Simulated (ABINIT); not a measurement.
# NaSe (Fm-3m) in ABINIT: reference runs, part 2 of 2

ABINIT 10.8.3 (patched build). The steps go on from the part before.

## Step 3: Single point, PBE (atoms moved at random, drawn with an rms of 0.05 Å)

Input file run.abi:

```
# Pseudopotentials
pp_dirpath "./"
pseudos "Se.GGA_PBE-JTH.xml, Na.GGA_PBE-JTH.xml"

# Structure
acell 4.2331103019 4.2331103019 4.2331103019 Angstrom
rprim
     0.0000000000     0.7071067812     0.7071067812
     0.7071067812     0.0000000000     0.7071067812
     0.7071067812     0.7071067812     0.0000000000
ntypat 2
znucl 34 11
natom 2
typat 1 2
xred
     0.4952340000     0.4948930000     0.5072720000
    -0.0029160000    -0.0082340000     0.0099100000
chkprim 0
chksymtnons 0
tolsym 1.0e-6

# Plane-wave basis
ecut 1088.455450 eV
pawecutdg 62.0
pawxcdev 0

# k points
kptopt 1
ngkpt 8 8 8
nshiftk 1
shiftk 0.0 0.0 0.0

# Exchange and correlation
ixc 11

# Bands and occupations
nband 12
occopt 3
tsmear 0.00183747

# SCF cycle
nstep 100
tolvrs 1.0e-9

# Output
iomode 3
prtwf 0
prtden 0
prteig 0
prtebands 0
enunit 1
```

Potentials or basis: JTH PAW PBE v2.0.

Command:

```console
abinit run.abi > log 2>&1
```

run.abo:

```text
.Version 10.8.3 of ABINIT
 Symmetries : space group P1 (#  1); Bravais aP (primitive triclinic)
================================================================================
 Values of the parameters that define the memory need of the present run
     intxc =       0    ionmov =       0      iscf =      17    lmnmax =       8
     lnmax =       4     mgfft =      48  mpssoang =       2    mqgrid =    3001
     natom =       2  nloc_mem =       2    nspden =       1   nspinor =       1
    nsppol =       1      nsym =       1    n1xccc =       1    ntypat =       2
    occopt =       3   xclevel =       2
       mpw =        4405          nfft =      110592          nkpt =         260
 PAW method is used; the additional fine FFT grid is defined by:
   mgfftf=        60    nfftf =    216000
================================================================================
================================================================================

--------------------------------------------------------------------------------
------------- Echo of variables that govern the present computation ------------
--------------------------------------------------------------------------------
 -outvars: echo values of preprocessed input variables --------
            acell      7.9994191313E+00  7.9994191313E+00  7.9994191313E+00 Bohr
              amu      7.89600000E+01  2.29897680E+01
          chkprim           0
      chksymtnons           0
             ecut      4.00000000E+01 Hartree
           enunit           1
                       outvar_i_n : Printing only first  50 k-points.
              ixc          11
                       outvar_i_n : Printing only first  50 k-points.
         kptrlatt        8    0    0      0    8    0      0    0    8
          kptrlen      6.39953531E+01
            natom           2
            nband          12
            ngfft          48      48      48
          ngfftdg          60      60      60
             nkpt         260
            nstep         100
             nsym           1
           ntypat           2
                       prtocc : prtvol=0, do not print more k-points.
           occopt           3
        pawecutdg      6.20000000E+01 Hartree
         pawxcdev           0
           prtden           0
        prtebands           0
           prteig           0
            prtwf           0
[... 159 lines left out ...]
 frms,max,avg= 1.2757096E-02 2.0816944E-02   1.594E-04  1.479E-03  5.794E-04 e/A
 length scales=  7.999419131350  7.999419131350  7.999419131350 bohr
              =  4.233110301900  4.233110301900  4.233110301900 angstroms
 Fermi (or HOMO) energy (eV) =  -1.59676   Average Vxc (eV)=  -8.16008
 Eigenvalues (   eV  ) for nkpt= 260  k points:
 kpt#   1, nband= 12, wtk=  0.00195, kpt=  0.0000  0.0000  0.0000 (reduced coord)
 -51.87755  -23.79488  -23.79487  -23.79486  -12.98342   -1.15834   -1.15829   -1.15828
   2.26289    7.25891    7.25894    7.25902
 prteigrs : prtvol=0 or 1, do not print more k-points.

--- !EnergyTerms
iteration_state     : {dtset: 1, }
comment             : Components of total free energy in Hartree
kinetic             :  1.24272323828402E+01
hartree             :  1.92129603947692E+01
xc                  : -8.96962246677617E+00
Ewald energy        : -2.89101726850339E+01
psp_core            :  2.04298469679684E+00
local_psp           : -4.23046010379290E+01
PAW spherical_terms : -1.12172683110456E+01
internal            : -5.77184870263785E+01
'-kT*entropy'       : -1.10393541061811E-03
total_energy        : -5.77195909617891E+01
total_energy_eV     : -1.57063008362128E+03
...

--- !EnergyTermsDC
iteration_state     : {dtset: 1, }
comment             : '"Double-counting" decomposition of free energy'
band_energy         : -1.04459940112824E+01
Ewald energy        : -2.89101726850339E+01
psp_core            :  2.04298469679684E+00
xc_dc               : -2.11705996204772E+01
PAW spherical_terms :  7.65292713713569E-01
internal            : -5.77184889062831E+01
'-kT*entropy'       : -1.10393541061811E-03
total_energy_dc     : -5.77195928416937E+01
total_energy_dc_eV  : -1.57063013477609E+03
...

--- !EnergyTermsWithPAWCore
iteration_state     : {dtset: 1, }
comment             : 'Components of total free energy, including PAW core contributions'
Total energy        : -2.59255620099154E+03
Total energy DC     : -2.59255620287145E+03
Total energy (eV)   : -7.05470481495941E+04
Total energy DC (eV): -7.05470482007489E+04
...

 Cartesian components of stress tensor (hartree/bohr^3)
  sigma(1 1)=  1.38147177E-05  sigma(3 2)=  2.05687605E-07
  sigma(2 2)=  1.33266933E-05  sigma(3 1)=  9.00265922E-08
  sigma(3 3)=  1.35679728E-05  sigma(2 1)=  1.11711901E-07

-Cartesian components of stress tensor (GPa)         [Pressure= -3.9924E-01 GPa]
- sigma(1 1)=  4.06443026E-01  sigma(3 2)=  6.05153828E-03
- sigma(2 2)=  3.92084853E-01  sigma(3 1)=  2.64867379E-03
- sigma(3 3)=  3.99183543E-01  sigma(2 1)=  3.28667761E-03

== END DATASET(S) ==============================================================
================================================================================

 -outvars: echo values of variables after computation  --------
            acell      7.9994191313E+00  7.9994191313E+00  7.9994191313E+00 Bohr
           etotal     -5.7719592842E+01
            fcart     -5.0219502774E-05  4.0482511250E-04 -1.3503577169E-04
                       5.0219502774E-05 -4.0482511250E-04  1.3503577169E-04
            rprim      0.0000000000E+00  7.0710678120E-01  7.0710678120E-01
                       7.0710678120E-01  0.0000000000E+00  7.0710678120E-01
                       7.0710678120E-01  7.0710678120E-01  0.0000000000E+00
           strten      1.3814717666E-05  1.3326693278E-05  1.3567972847E-05
                       2.0568760540E-07  9.0026592152E-08  1.1171190123E-07
           xangst      2.9997414101E+00  3.0007621121E+00  2.9637085342E+00
                       5.0167054361E-03  2.0934867434E-02 -3.3374860150E-02
             xred      4.9523400000E-01  4.9489300000E-01  5.0727200000E-01
                      -2.9160000000E-03 -8.2340000000E-03  9.9100000000E-03
 Calculation completed.
```

Wall time 5 min (1 thread of Arm Neoverse V2, shared host); peak memory 0.49 GiB.

What came out:

- Free energy: -1570.6301 eV
- Pressure: -0.4 GPa
- Largest force: 0.022 eV/Å
- Band gap on the k mesh: none (metal or under the smearing width)
- Valence electrons inside the program's atomic spheres: Se 3.83; Na 7.62

Forces on the atoms (eV/Å):
```
Se  -0.003  0.021 -0.007
Na   0.003 -0.021  0.007
```

Levels at points of the mesh, in eV from the Fermi level:
```tsv
k point	band 4	band 5	band 6	band 7	band 8	band 9	band 10	band 11	band 12
(0.00, 0.00, 0.00)	-22.20	-11.39	0.44	0.44	0.44	3.86	8.86	8.86	8.86
(0.50, 0.00, 0.00)	-22.20	-10.94	-2.25	0.08	0.08	5.41	8.50	8.50	10.02
(0.00, 0.50, 0.00)	-22.20	-10.94	-2.25	0.08	0.08	5.41	8.50	8.50	10.02
(0.50, 0.50, 0.00)	-22.20	-10.85	-1.92	-0.46	-0.46	5.24	5.92	10.68	12.83
(0.00, 0.00, 0.50)	-22.20	-10.94	-2.25	0.08	0.08	5.41	8.50	8.50	10.02
(0.50, 0.00, 0.50)	-22.20	-10.85	-1.92	-0.46	-0.46	5.24	5.92	10.68	12.83
(0.00, 0.50, 0.50)	-22.20	-10.85	-1.92	-0.46	-0.46	5.24	5.92	10.68	12.83
(0.50, 0.50, 0.50)	-22.20	-10.94	-2.25	0.08	0.08	5.41	8.50	8.50	10.02
```
